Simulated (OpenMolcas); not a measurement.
**Tc⁴⁺ among point charges: CASSCF and CASPT2 levels and susceptibility**

How does a field of 6 point charges split the states of Tc⁴⁺, and what χT follows?

The numbers are computed with OpenMolcas 26.06 (state-averaged CASSCF and CASPT2, spin-orbit coupling by RASSI with atomic mean-field integrals), except any that are marked as measured or tabulated.

**1. What is computed**

| Property | Result |
| --- | --- |
| Species | Tc⁴⁺ (technetium, Z = 43, 39 electrons) |
| Basis | ANO-RCC-VDZP [6s5p3d1f], 43 functions |
| Scalar Hamiltonian | DKH2, point nucleus |
| Inactive shells | 1s 2s 2p 3s 3p 3d 4s 4p |
| Active space | 3 electrons in 5 orbitals (4d) |
| Some configurations of this space | 4d3 |
| Orbitals | optimised for each spin and parity, averaged over all roots |

The outer shells:

4d3
```
4d [↑ ][↑ ][↑ ][  ][  ]
```

The ion sits among 6 point charges of -0.65 e arranged as an octahedron (Oh), 2.09 Å from the ion.

The work runs as a chain of OpenMolcas steps in one folder; each step below is one input file. Labels, J, g values, rates, χT and fits are worked out afterwards by a script from the matrices that RASSI stores. The input lists half of the charges; inversion (Group=XYZ) makes the rest.

**2. Basis and integrals**

a.inp reads:

```
&GATEWAY
Coord
1

Tc 0.0 0.0 0.0
Basis=ANO-RCC-VDZP
Group=XYZ
NoMove
AngMom=0.0 0.0 0.0
AMFI
XField
3 Angstrom 0
2.090000 0.000000 0.000000 -0.650000
0.000000 2.090000 0.000000 -0.650000
0.000000 0.000000 2.090000 -0.650000
&SEWARD
```

The run is started by

```sh
> OMP_NUM_THREADS=1 MOLCAS_MEM=1689 MOLCAS_PROJECT=a pymolcas a.inp > a.log
```

Standard output:

```text
Basis set label: TC.ANO-RCC...6S5P3D1F.

      Electronic valence basis set:
      ------------------
      Associated Effective Charge  43.000000 au
      Associated Actual Charge     43.000000 au
      Nuclear Model: Point charge

      Shell  nPrim  nBasis  Cartesian Spherical Contaminant
         s      21       6        X
         p      18       5        X
         d      13       3                 X
         f       6       1                 X
                  Relativistic Douglas-Kroll-Hess integrals:
                    - DKH order of Hamiltonian: 2
                    - DKH order of Properties : 0
                  Atomic mean-field integrals
```

**3. CASSCF: quartets of even parity, 10 roots**

a.inp reads:

```
&RASSCF
FileOrb=start.orb
Symmetry=1
Spin=4
nActEl=3 0 0
Inactive=9 9
Ras2=5 0
CIRoot=10 10 1
SDav=10
CIMx=300
Iter=120 100
PrWF=0.3
OrbListing=Nothing
MaxOrb=0
>>> COPY $Project.JobIph JOB001
```

The run is started by

```sh
> OMP_NUM_THREADS=1 MOLCAS_MEM=1689 MOLCAS_PROJECT=a pymolcas a.inp > a.log
```

start.orb holds the contracted functions of the basis, ordered by shell, or the orbitals of the step before.

Standard output, cut to the lines that bear on the results:

```text
[...]
      Number of active orbitals                  5
[...]
      Spin quantum number                      1.5
[...]
      Active orbitals                            5   0
[...]
      Number of CSFs                            10
      Number of root(s) required                10
[...]
      Convergence after  7 iterations
[...]
      Natural orbitals and occupation numbers for root  1
      sym 1:   1.000000   1.000000   0.000000   1.000000  -0.000000
      Natural orbitals and occupation numbers for root  2
      sym 1:   0.755947   0.244053   0.755947   1.000000   0.244053
      Natural orbitals and occupation numbers for root  3
      sym 1:   1.000000   0.762417   0.762417   0.237583   0.237583
::    RASSCF root number  1 Total energy:  -4283.12225439
::    RASSCF root number  2 Total energy:  -4283.11100583
::    RASSCF root number  3 Total energy:  -4283.11100583
[...]
::    RASSCF root number  7 Total energy:  -4283.10234116
::    RASSCF root number  8 Total energy:  -4283.04628911
::    RASSCF root number  9 Total energy:  -4283.04628911
::    RASSCF root number 10 Total energy:  -4283.04628911
```

**4. CASSCF: doublets of even parity, 40 roots**

a.inp reads:

```
&RASSCF
FileOrb=start.orb
Symmetry=1
Spin=2
nActEl=3 0 0
Inactive=9 9
Ras2=5 0
CIRoot=40 40 1
SDav=40
CIMx=300
Iter=120 100
PrWF=0.3
OrbListing=Nothing
MaxOrb=0
>>> COPY $Project.JobIph JOB002
```

The run is started by

```sh
> OMP_NUM_THREADS=1 MOLCAS_MEM=1689 MOLCAS_PROJECT=a pymolcas a.inp > a.log
```

Standard output, cut to the lines that bear on the results:

```text
[...]
      Number of active orbitals                  5
[...]
      Spin quantum number                      0.5
[...]
      Active orbitals                            5   0
[...]
      Number of CSFs                            40
      Number of root(s) required                40
[...]
      Convergence after  7 iterations
[...]
      Natural orbitals and occupation numbers for root  1
      sym 1:   0.139263   0.855696   0.147431   0.967591   0.890019
      Natural orbitals and occupation numbers for root  2
      sym 1:   0.147431   0.953175   0.139263   0.841280   0.918851
      Natural orbitals and occupation numbers for root  3
      sym 1:   0.173165   0.793223   0.286899   0.878653   0.868061
::    RASSCF root number  1 Total energy:  -4283.04874999
::    RASSCF root number  2 Total energy:  -4283.04874999
::    RASSCF root number  3 Total energy:  -4283.04703338
[...]
::    RASSCF root number 27 Total energy:  -4283.00424434
::    RASSCF root number 28 Total energy:  -4283.00424434
::    RASSCF root number 29 Total energy:  -4282.96200875
::    RASSCF root number 30 Total energy:  -4282.96045197
```

**5. State interaction with spin-orbit coupling**

a.inp reads:

```
&RASSI
NrOfJobIphs=2 10 40
1 2 3 4 5 6 7 8 9 10
1 2 3 4 5 6 7 8 9 10 11 12 13 14 15 16 17 18 19 20 21 22 23 24 25 26 27
28 29 30 31 32 33 34 35 36 37 38 39 40
IphNames
JOB001
JOB002
EJob
SpinOrbit
DIPRint=1.0
SOCoupling=1000.0
Subsets=2
Property=9
'ANGMOM' 1 'ANGMOM' 2 'ANGMOM' 3 'MLTPL  1' 1 'MLTPL  1' 2 'MLTPL  1' 3
'AMFI' 1 'AMFI' 2 'AMFI' 3
SOProperty=3
'ANGMOM' 1 'ANGMOM' 2 'ANGMOM' 3
```

The run is started by

```sh
> OMP_NUM_THREADS=1 MOLCAS_MEM=1689 MOLCAS_PROJECT=a pymolcas a.inp > a.log
```

Standard output:

```text
SPIN-FREE ENERGIES:
  (Shifted by EMIN (a.u.) =      -4283.1222543888)

 SF State       Relative EMIN(au)   Rel lowest level(eV)    D:o, cm**(-1)      L_eff

     1             0.0000000000        0.0000000000              0.0000         3.0
     2             0.0112485595        0.3060888973           2468.7735         3.0
     3             0.0112485595        0.3060888973           2468.7735         3.0
     4             0.0112485595        0.3060888973           2468.7735         3.0
     5             0.0199132333        0.5418666815           4370.4495         3.0
     6             0.0199132333        0.5418666815           4370.4495         3.0
     7             0.0199132333        0.5418666815           4370.4495         3.0
    11             0.0735043995        2.0001566045          16132.3510         4.0
    12             0.0735043995        2.0001566045          16132.3510         4.0
    13             0.0752210050        2.0468678196          16509.1023         4.1
    14             0.0752210050        2.0468678196          16509.1023         4.1
    15             0.0752210050        2.0468678196          16509.1023         4.1
    10             0.0759652752        2.0671204454          16672.4508         1.0
     8             0.0759652752        2.0671204454          16672.4508         1.0
     9             0.0759652752        2.0671204454          16672.4508         1.0
    16             0.0778998076        2.1197617527          17097.0316         4.0
    17             0.0815020754        2.2177844525          17887.6379         3.9
    18             0.0815020754        2.2177844525          17887.6379         3.9
    19             0.0815020754        2.2177844525          17887.6379         3.9
    20             0.0951840829        2.5900908455          20890.4915         3.9
    21             0.0951840829        2.5900908455          20890.4915         3.9
    22             0.0951840829        2.5900908455          20890.4915         3.9
    23             0.0964516634        2.6245834679          21168.6933         4.6
    24             0.0964516634        2.6245834679          21168.6933         4.6
    25             0.0964516634        2.6245834679          21168.6933         4.6
    26             0.1019383643        2.7738842054          22372.8849         4.2
    27             0.1019383643        2.7738842054          22372.8849         4.2
    28             0.1045003144        2.8435984183          22935.1680         3.7
    29             0.1045003144        2.8435984183          22935.1680         3.7
    30             0.1045003144        2.8435984183          22935.1680         3.7
    31             0.1064306774        2.8961262714          23358.8337         4.6
    32             0.1064306774        2.8961262714          23358.8337         4.6
    33             0.1064306774        2.8961262714          23358.8337         4.6
    34             0.1124690818        3.0604396252          24684.1103         2.8
    35             0.1124690818        3.0604396252          24684.1103         2.8
    36             0.1124690818        3.0604396252          24684.1103         2.8
    37             0.1180100461        3.2112169465          25900.2114         3.2
    38             0.1180100461        3.2112169465          25900.2114         3.2
    39             0.1602456423        4.3605060670          35169.8533         3.0
    40             0.1618024222        4.4028682071          35511.5270         3.0
Eigenvalues of complex Hamiltonian:
   -----------------------------------
  (Shifted by EMIN (a.u.) =      -4283.1222543888)

 SO State       Relative EMIN(au)   Rel lowest level(eV)    D:o, cm**(-1)     J-value

     1            -0.0040600996        0.0000000000              0.0000         2.0
     2            -0.0040600996        0.0000000000              0.0000         1.9
     3            -0.0040600996        0.0000000000              0.0000         1.8
     4            -0.0040600996        0.0000000000              0.0000         1.9
     5             0.0067989114        0.2954887427           2383.2774         1.6
     6             0.0067989114        0.2954887426           2383.2774         2.2
     7             0.0067989114        0.2954887427           2383.2774         1.6
     8             0.0067989114        0.2954887426           2383.2774         2.2
     9             0.0077966608        0.3226388869           2602.2581         2.2
    10             0.0077966608        0.3226388869           2602.2581         2.2
    11             0.0110687404        0.4116767079           3320.3966         2.6
    12             0.0110687404        0.4116767080           3320.3966         3.2
    13             0.0110687404        0.4116767079           3320.3966         2.6
    14             0.0110687404        0.4116767080           3320.3966         3.2
    15             0.0115866377        0.4257694113           3434.0619         2.8
    16             0.0115866377        0.4257694113           3434.0619         2.8
    17             0.0167514185        0.5663102570           4567.6003         2.6
    18             0.0167514185        0.5663102570           4567.6003         2.6
    19             0.0201934476        0.6599726388           5323.0383         3.0
    20             0.0201934476        0.6599726387           5323.0383         3.5
    21             0.0201934476        0.6599726387           5323.0383         3.5
    22             0.0201934476        0.6599726388           5323.0383         3.0
    23             0.0236261687        0.7533817394           6076.4335         2.8
    24             0.0236261687        0.7533817393           6076.4335         4.0
    25             0.0236261687        0.7533817394           6076.4335         2.8
    26             0.0236261687        0.7533817393           6076.4335         4.0
    27             0.0255220713        0.8049718779           6492.5360         3.5
    28             0.0255220713        0.8049718779           6492.5360         3.5
    29             0.0699817250        2.0147806858          16250.3021         1.0
    30             0.0699817250        2.0147806858          16250.3021         1.0
    31             0.0700045559        2.0154019458          16255.3129         1.6
    32             0.0700045559        2.0154019459          16255.3129         1.7
    33             0.0700045559        2.0154019458          16255.3129         1.6
    34             0.0700045559        2.0154019459          16255.3129         1.7
    35             0.0704532902        2.0276126301          16353.7988         3.0
    36             0.0704532902        2.0276126301          16353.7988         3.0
    37             0.0704532902        2.0276126300          16353.7988         2.8
    38             0.0704532902        2.0276126300          16353.7988         2.8
    39             0.0730247126        2.0975845982          16918.1607         2.6
    40             0.0730247126        2.0975845982          16918.1607         2.6
    41             0.0759626988        2.1775312755          17562.9742         3.6
Weights of the five most important spin-orbit-free states for each spin-orbit state.

 SO State  Total energy (au)           Spin-free states, spin, and weights
 -------------------------------------------------------------------------------------------------------
    1        -0.004060       1 1.5  0.7613    4 1.5  0.1032    2 1.5  0.0617    3 1.5  0.0485    5 1.5  0.0077
    2        -0.004060       1 1.5  0.7613    3 1.5  0.1002    4 1.5  0.0786    2 1.5  0.0346    7 1.5  0.0066
    3        -0.004060       1 1.5  0.7613    2 1.5  0.1230    3 1.5  0.0468    4 1.5  0.0435    6 1.5  0.0070
    4        -0.004060       1 1.5  0.7613    3 1.5  0.0890    2 1.5  0.0652    4 1.5  0.0592    6 1.5  0.0070
    5         0.006799       4 1.5  0.3945    7 1.5  0.1711    6 1.5  0.1621    3 1.5  0.1053    2 1.5  0.0959
    6         0.006799       2 1.5  0.2973    3 1.5  0.2962    5 1.5  0.2215    1 1.5  0.0594    7 1.5  0.0573
    7         0.006799       4 1.5  0.3949    6 1.5  0.1668    7 1.5  0.1666    3 1.5  0.1009    2 1.5  0.0999
    8         0.006799       2 1.5  0.3012    3 1.5  0.2919    5 1.5  0.2212    6 1.5  0.0618    1 1.5  0.0594
    9         0.007797       3 1.5  0.2933    2 1.5  0.2933    4 1.5  0.2933    5 1.5  0.0387    7 1.5  0.0387
   10         0.007797       3 1.5  0.2933    2 1.5  0.2933    4 1.5  0.2933    5 1.5  0.0387    6 1.5  0.0387
   11         0.011069       4 1.5  0.4367    1 1.5  0.1560    3 1.5  0.1354    2 1.5  0.1296    7 1.5  0.0664
   12         0.011069       2 1.5  0.3382    3 1.5  0.3323    1 1.5  0.1560    5 1.5  0.0852    4 1.5  0.0311
```

Time for these steps: 8.7 s (1 thread, shared host).

States without spin-orbit coupling:

| state | degeneracy | E (cm-1) | free-ion L (%) |
| --- | --- | --- | --- |
| 4A2 | 1 | 0 | F (100) |
| 4T2 | 3 | 2469 | F (100) |
| 4T1 | 3 | 4370 | F (99) |
| 2E | 2 | 16132 | G (85) |
| 2T1 | 3 | 16509 | G (84) |
| 4T1 | 3 | 16672 | P (99) |
| 2A1 | 1 | 17097 | G (100) |
| 2T2 | 3 | 17888 | G (96) |
| 2T1 | 3 | 20890 | H (55) |
| 2T2 | 3 | 21169 | H (82) |
| 2E | 2 | 22373 | H (67) |
| 2T1 | 3 | 22935 | H (53) |
| 2T1 | 3 | 23359 | H (80) |
| 2T2 | 3 | 24684 | D (79) |
| 2E | 2 | 25900 | D (63) |
| 2A2 | 1 | 35170 | F (100) |
| 2T2 | 3 | 35512 | F (99) |
| 2T1 | 3 | 36158 | F (99) |
| 2E | 2 | 54602 | D (100) |
| 2T2 | 3 | 55239 | D (99) |

With spin-orbit coupling:

```csv
E (cm-1),Degeneracy,Label,2S+1,g
0.0,4,Γ8,4,
2383,4,Γ8,4,
2602,2,Γ7,4,1.10 1.10 1.10
3320,4,Γ8,4,
3434,2,Γ6,4,2.91 2.91 2.91
4568,2,Γ7,4,0.89 0.89 0.89
5323,4,Γ8,4,
6076,4,Γ8,4,
6493,2,Γ6,4,4.88 4.88 4.88
16250,2,Γ6,4,1.99 1.99 1.99
16255,4,Γ8,4,
16354,4,Γ8,2,
16918,2,Γ6,2,1.12 1.12 1.12
17563,4,Γ8,2,
17938,2,Γ7,4,1.42 1.42 1.42
17967,4,Γ8,4,
18104,2,Γ7,2,1.31 1.31 1.31
18593,2,Γ6,2,3.67 3.67 3.67
18703,4,Γ8,2,
21212,2,Γ6,2,2.02 2.02 2.02
21863,4,Γ8,2,
22525,4,Γ8,2,
22669,2,Γ7,2,3.69 3.69 3.69
23373,4,Γ8,2,
```

Principal g values are given for doublets only; a zero marks a field direction without first-order Zeeman splitting.

Powder χT (cm³ K/mol): 0.43 at 2 K, 0.43 at 5 K, 0.43 at 10 K, 0.44 at 20 K, 0.45 at 50 K, 0.48 at 100 K, 0.51 at 150 K, 0.54 at 200 K, 0.57 at 250 K, 0.60 at 300 K.

A ligand-field fit to the states below 45000 cm-1 gives 10Dq = 2541 cm-1, B = 903 cm-1 and C = 3682 cm-1 (C/B = 4.08), with a deviation of 33 cm-1.

Orbitals of the lowest block (energies include the constant potential of the surroundings):

| shell | space | energy (hartree) | mean occupation | ⟨r²⟩ (bohr²) |
| --- | --- | --- | --- | --- |
| 1s | inactive | -778.1179 | 2.000 | 0.00155 |
| 2s | inactive | -114.5654 | 2.000 | 0.0262 |
| 2p | inactive | -102.4326 | 6.000 | 0.0207 |
| 3s | inactive | -21.8263 | 2.000 | 0.195 |
| 3p | inactive | -17.7251 | 6.000 | 0.199 |
| 3d | inactive | -11.0668 | 10.000 | 0.189 |
| 4s | inactive | -3.9997 | 2.000 | 1.26 |
| 4p | inactive | -2.7364 | 6.000 | 1.50 |
| 4d | RAS2 |  | 3.000 | 2.44 |

(Continued in part 2 of 2.)

Cost: of two timed runs behind this, the shorter took 2.6 s of wall time and the longer 8.7 s, on one thread (processor not recorded).
